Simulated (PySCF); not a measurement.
# diacetone alcohol (C₆H₁₂O₂): NMR shifts and electronic excitations in gas and solvents

Aim: compute the NMR shifts and electronic excitations of diacetone alcohol (C₆H₁₂O₂) (`CC(=O)CC(C)(C)O`), and see what a dielectric continuum does where one was used.

Programs: PySCF 2.14.0, with density-fitted response routines of our own. Each step states its level of theory. These are calculated values for one molecule, in the gas phase or a continuum, unless marked as measured. Atoms count from 0, in the outputs and in this text.

**The experiment to reproduce.**

Muller, Mokrushina, Arlt, J. Chem. Eng. Data 57 (2012) 1231, supporting information reports: dipole moment (phase not stated) 3.24 D.

How close the calculation comes is told below.

## (1) Starting geometry

20 atoms, charge 0, multiplicity 1; geometry from: GFN2-xTB. The atoms were then displaced at random by about 0.01 Å, so the start is not that level's minimum.

Bonds of the start (Å): C0–C1 1.51, C1–O2 1.22, C1–C3 1.49, C3–C4 1.59, C4–C5 1.54, C4–C6 1.53, C4–O7 1.39, C0–H8 1.09, C0–H9 1.06, C0–H10 1.12, C3–H11 1.10, C3–H12 1.08, C5–H13 1.09, C5–H14 1.07, C5–H15 1.08, C6–H16 1.10, C6–H17 1.10, C6–H18 1.08, O7–H19 0.94.

## (2) Optimising the geometry at PBE0-D3(BJ)/def2-SVP

What the job is given:

```
{"job": {"xc": "PBE0", "basis": "def2-SVP", "d3": "d3bj", "grid": 1, "shake": 0.01, "kind": "geom"}, "charge": 0, "multiplicity": 1}
C      2.624160     0.268920    -0.827720
C      1.384710    -0.575300    -0.628650
O      1.076500    -1.468720    -1.393250
C      0.596820    -0.235160     0.589640
C     -0.961980    -0.264330     0.282290
C     -1.737460     0.096050     1.563190
C     -1.265640     0.760040    -0.811490
O     -1.349470    -1.543930    -0.095220
H      3.202130     0.318420     0.094340
H      3.196490    -0.076540    -1.653260
H      2.272470     1.309800    -1.034750
H      0.768320    -1.007890     1.349500
H      0.824450     0.739020     0.995100
H     -1.519420    -0.624720     2.354210
H     -1.487630     1.080460     1.908520
H     -2.799520     0.053620     1.368000
H     -0.979500     1.774140    -0.507960
H     -2.352310     0.761100    -1.008460
H     -0.753690     0.497010    -1.728090
H     -0.790430    -1.846570    -0.785840
```

The run is started by

```sh
> OMP_NUM_THREADS=1 python probes_run.py task.json out
```

The driver reads the jobs from task.json and runs them one after another.

The log of the run:

```text
step   0  E = -385.60124337  max force = 0.040931
step   1  E = -385.60772681  max force = 0.007172
step   2  E = -385.60798487  max force = 0.001990
step   3  E = -385.60803280  max force = 0.001825
step   4  E = -385.60805049  max force = 0.001281
step   5  E = -385.60809460  max force = 0.000581
step   6  E = -385.60810817  max force = 0.000696
step   7  E = -385.60811026  max force = 0.000760
step   8  E = -385.60811493  max force = 0.000451
step   9  E = -385.60812338  max force = 0.000270
optimisation converged
```

Wall time 3.8 min (1 thread of Arm Neoverse N1, shared host); peak memory 0.81 GiB.

The steps of the relaxation:

```csv
step,energy from step 0 (eV),largest force component (eV/Å)
0,0.0000,2.1048
1,-0.1764,0.3688
2,-0.1834,0.1023
3,-0.1847,0.0938
4,-0.1852,0.0659
5,-0.1864,0.0299
6,-0.1868,0.0358
7,-0.1869,0.0391
8,-0.1870,0.0232
9,-0.1872,0.0139
```

Close pairs (by a distance rule), those that changed most:

```csv
bond,before (Å),after (Å),change (Å)
C3–C4,1.589,1.541,-0.048
C0–H9,1.062,1.097,+0.035
O7–H19,0.939,0.971,+0.033
C5–H14,1.073,1.100,+0.027
C3–H12,1.079,1.102,+0.023
C1–C3,1.490,1.512,+0.022
C5–H15,1.081,1.100,+0.019
C4–C5,1.540,1.521,-0.019
```

The next job starts from the end point, and lists it.

```csv
at the end point,value
point group (found at 0.08 Å tolerance),C1
"rotational constants (GHz, main isotopes)","3.497, 1.332, 1.232"
dipole moment (D),3.67
```

## (3) Nuclear shieldings: PBE0/pcSseg-1 in benzene

What the job is given:

```
{"job": {"kind": "nmr", "xc": "PBE0", "basis": "pcSseg-1", "solvent": "benzene", "pop": true}, "charge": 0, "multiplicity": 1}
C      2.771415     0.118378    -0.714580
C      1.393228    -0.479893    -0.668070
O      1.008657    -1.239501    -1.534520
C      0.523862    -0.109425     0.512149
C     -0.992777    -0.210746     0.259684
C     -1.740291     0.038358     1.561136
C     -1.425836     0.802555    -0.803482
O     -1.323007    -1.517698    -0.143690
H      3.279020     0.006100     0.256020
H      3.360721    -0.349919    -1.512342
H      2.688283     1.200882    -0.906565
H      0.792942    -0.820432     1.315663
H      0.802741     0.890282     0.882763
H     -1.433132    -0.695349     2.321009
H     -1.556263     1.052064     1.946978
H     -2.819967    -0.083409     1.391104
H     -1.211351     1.837921    -0.495038
H     -2.507606     0.706845    -0.976173
H     -0.916293     0.610691    -1.759837
H     -0.723791    -1.724832    -0.879355
```

Level: GIAO PBE0/pcSseg-1 NMR shielding, non-relativistic, IEF-PCM benzene.

The log of the run:

```text
coarse grid: 16128 points
cycle   1  E = -385.5835844011  dE =  9.180e-01  |g| = 9.708e-01  |ddm| = 3.764e+00
cycle   2  E = -385.2551155973  dE =  3.285e-01  |g| = 1.649e+00  |ddm| = 2.154e+00
cycle   3  E = -385.7541302061  dE = -4.990e-01  |g| = 2.510e-01  |ddm| = 1.586e+00
cycle   4  E = -385.7667046965  dE = -1.257e-02  |g| = 6.281e-02  |ddm| = 2.197e-01
cycle   5  E = -385.7672615955  dE = -5.569e-04  |g| = 2.463e-02  |ddm| = 5.579e-02
cycle   6  E = -385.7673805476  dE = -1.190e-04  |g| = 4.204e-03  |ddm| = 2.166e-02
cycle   7  E = -385.7673837919  dE = -3.244e-06  |g| = 9.945e-04  |ddm| = 3.504e-03
final grid: 154128 points
cycle   8  E = -385.8371757348  dE = -4.260e-05  |g| = 1.445e-02  |ddm| = 4.130e-02
cycle   9  E = -385.8370978289  dE =  7.791e-05  |g| = 2.501e-02  |ddm| = 2.948e-02
cycle  10  E = -385.8372166040  dE = -1.188e-04  |g| = 2.858e-03  |ddm| = 1.915e-02
cycle  11  E = -385.8372182076  dE = -1.604e-06  |g| = 3.694e-04  |ddm| = 2.166e-03
cycle  12  E = -385.8372182263  dE = -1.875e-08  |g| = 1.932e-04  |ddm| = 4.353e-04
cycle  13  E = -385.8372182333  dE = -6.981e-09  |g| = 2.700e-05  |ddm| = 1.542e-04
cycle  14  E = -385.8372182335  dE = -1.481e-10  |g| = 9.123e-06  |ddm| = 3.372e-05
converged SCF energy = -385.8372182335

GIAO shielding tensors (ppm)
atom      isotropic    diamagn.    paramagn.     s11        s22        s33       span
  0 C      150.280     251.355    -101.075    128.782    131.697    190.361     61.579
  1 C      -38.302     250.502    -288.803   -113.387    -99.982     98.464    211.850
  2 O     -292.841     404.697    -697.537   -831.061   -392.753    345.293   1176.354
  3 C      130.670     256.653    -125.982    100.963    127.505    163.542     62.579
  4 C      115.737     243.080    -127.343     99.289    100.009    147.913     48.624
  5 C      152.596     247.442     -94.847    135.582    137.038    185.168     49.585
  6 C      156.256     249.644     -93.387    135.517    147.416    185.837     50.320
  7 O      262.159     394.786    -132.627    248.000    261.686    276.792     28.791
  8 H       28.826      28.536       0.290     25.524     28.683     32.270      6.746
  9 H       29.237      27.491       1.747     25.831     27.342     34.538      8.707
 10 H       28.949      29.209      -0.260     26.174     28.465     32.207      6.033
 11 H       29.134      33.116      -3.982     26.093     29.064     32.245      6.152
 12 H       28.763      35.045      -6.283     25.549     27.236     33.503      7.955
 13 H       30.114      30.209      -0.095     26.599     28.079     35.666      9.067
 14 H       30.434      30.313       0.121     27.026     28.243     36.034      9.009
 15 H       29.963      29.665       0.298     26.474     27.840     35.576      9.102
 16 H       30.522      31.606      -1.083     27.152     27.983     36.432      9.280
 17 H       30.094      30.721      -0.627     26.846     27.895     35.541      8.695
 18 H       29.880      32.104      -2.223     26.073     29.629     33.939      7.865
 19 H       26.773      35.053      -8.280     14.470     24.764     41.085     26.615
```

Run time: 58 s. Hardware: 1 thread of Arm Neoverse N1, shared host; peak memory 1 GiB.

Shifts follow as δ = σ(reference) − σ, with reference shieldings (ppm) from runs at the same level and on the same kind of geometry: 1H TMS 31.25, 13C TMS 184.9, 17O H2O 338.8. The references are single molecules in the same continuum, so shifts against H2O, NH3, PH3, H3PO4 or CFCl3 are not on the usual liquid scales and can be off by tens of ppm. Atoms listed in one row are averaged.

```csv
atoms,environment,σ (ppm),δ (ppm)
C1,ketone carbonyl carbon,-38.3,223.2
C4,fully substituted sp3 carbon bonded to O,115.7,69.1
C3,sp3 CH2 α to a carbonyl,130.7,54.2
C0,methyl carbon α to a carbonyl,150.3,34.6
"C5, C6",methyl carbon,154.4,30.5
H19,hydrogen on an alcohol oxygen,26.77,4.48
"H11, H12",hydrogen on an sp3 CH2 α to a carbonyl,28.95,2.31
"H8, H9, H10",hydrogen on a methyl carbon α to a carbonyl,29.00,2.25
"H13, H14, H15, H16, H17, H18",hydrogen on a methyl carbon,30.17,1.09
O2,ketone oxygen,-292.8,631.6
O7,alcohol oxygen,262.2,76.6
```

Charges from the same density, by scheme (e):

```csv
atoms,Mulliken,IAO,Hirshfeld,ESP fit
C0,-0.26,-0.47,-0.12,-0.62
C1,0.17,0.41,0.19,0.83
O2,-0.42,-0.43,-0.22,-0.59
C3,-0.17,-0.33,-0.08,-0.71
C4,-0.22,0.25,0.09,0.90
"C5, C6",-0.17,-0.42,-0.13,-0.64
O7,-0.44,-0.58,-0.24,-0.76
```

Mayer bond orders: C0–C1 1.04, C1–O2 1.91, C1–C3 0.96, C3–C4 0.97, C4–C5 1.03, C4–C6 0.99, C4–O7 0.95.

## (4) Shielding tensors: PBE0/pcSseg-1 in dimethylsulfoxide

Same as in step 3 but for these lines:

```diff
@@ -1,2 +1,2 @@
-{"job": {"kind": "nmr", "xc": "PBE0", "basis": "pcSseg-1", "solvent": "benzene", "pop": true}, "charge": 0, "multiplicity": 1}
+{"job": {"kind": "nmr", "xc": "PBE0", "basis": "pcSseg-1", "solvent": "dimethylsulfoxide", "pop": false}, "charge": 0, "multiplicity": 1}
 C      2.771415     0.118378    -0.714580
```

Method: GIAO PBE0/pcSseg-1 NMR shielding, non-relativistic, IEF-PCM dimethylsulfoxide.

The log of the run:

```text
coarse grid: 16128 points
cycle   1  E = -385.5986567863  dE =  9.032e-01  |g| = 9.568e-01  |ddm| = 3.764e+00
cycle   2  E = -385.3275572406  dE =  2.711e-01  |g| = 1.552e+00  |ddm| = 1.861e+00
cycle   3  E = -385.7631260231  dE = -4.356e-01  |g| = 2.272e-01  |ddm| = 1.333e+00
cycle   4  E = -385.7733776202  dE = -1.025e-02  |g| = 5.483e-02  |ddm| = 1.896e-01
cycle   5  E = -385.7738001473  dE = -4.225e-04  |g| = 2.152e-02  |ddm| = 4.730e-02
cycle   6  E = -385.7738908168  dE = -9.067e-05  |g| = 3.577e-03  |ddm| = 1.816e-02
cycle   7  E = -385.7738931383  dE = -2.322e-06  |g| = 8.635e-04  |ddm| = 2.749e-03
final grid: 154128 points
cycle   8  E = -385.8436772806  dE = -4.442e-05  |g| = 1.408e-02  |ddm| = 4.142e-02
cycle   9  E = -385.8436124540  dE =  6.483e-05  |g| = 2.343e-02  |ddm| = 2.736e-02
cycle  10  E = -385.8437164016  dE = -1.039e-04  |g| = 2.601e-03  |ddm| = 1.704e-02
cycle  11  E = -385.8437177182  dE = -1.317e-06  |g| = 3.395e-04  |ddm| = 1.899e-03
cycle  12  E = -385.8437177330  dE = -1.481e-08  |g| = 1.907e-04  |ddm| = 3.814e-04
cycle  13  E = -385.8437177398  dE = -6.756e-09  |g| = 2.239e-05  |ddm| = 1.455e-04
cycle  14  E = -385.8437177399  dE = -1.013e-10  |g| = 8.328e-06  |ddm| = 2.713e-05
converged SCF energy = -385.8437177399

GIAO shielding tensors (ppm)
atom      isotropic    diamagn.    paramagn.     s11        s22        s33       span
  0 C      149.787     250.969    -101.182    127.259    131.237    190.865     63.606
  1 C      -41.949     250.714    -292.663   -112.631   -111.723     98.506    211.137
  2 O     -267.550     405.667    -673.217   -778.425   -368.054    343.829   1122.253
  3 C      130.802     256.427    -125.625    100.979    128.054    163.372     62.393
  4 C      115.395     243.646    -128.250     98.545     99.487    148.154     49.609
  5 C      153.049     247.376     -94.327    136.003    137.370    185.775     49.772
  6 C      156.419     249.605     -93.185    135.629    147.579    186.050     50.420
  7 O      264.677     395.982    -131.306    249.466    263.650    280.915     31.449
  8 H       28.602      28.218       0.384     25.243     28.438     32.124      6.881
  9 H       29.319      27.417       1.902     25.916     27.435     34.606      8.690
 10 H       28.719      28.896      -0.177     25.891     28.192     32.074      6.183
 11 H       29.011      32.991      -3.980     25.892     28.926     32.214      6.322
 12 H       28.454      34.755      -6.301     25.130     26.992     33.240      8.109
 13 H       30.140      30.247      -0.108     26.588     28.111     35.720      9.132
 14 H       30.206      30.071       0.135     26.716     27.981     35.921      9.205
 15 H       30.090      29.779       0.311     26.593     27.988     35.688      9.095
 16 H       30.301      31.398      -1.097     26.890     27.726     36.287      9.397
 17 H       30.206      30.840      -0.634     26.947     28.038     35.632      8.685
 18 H       29.897      32.198      -2.301     26.041     29.678     33.972      7.931
 19 H       26.718      35.297      -8.579     14.313     24.601     41.239     26.926
```

It took 54 s on 1 thread of Arm Neoverse N1, shared host; peak memory 1 GiB.

In short: δ C1 227.4, C4 70.1, C3 54.7, C0 35.7, H19 4.52, H11 2.51 ppm (means over like atoms).

[end of part 1 of 2]
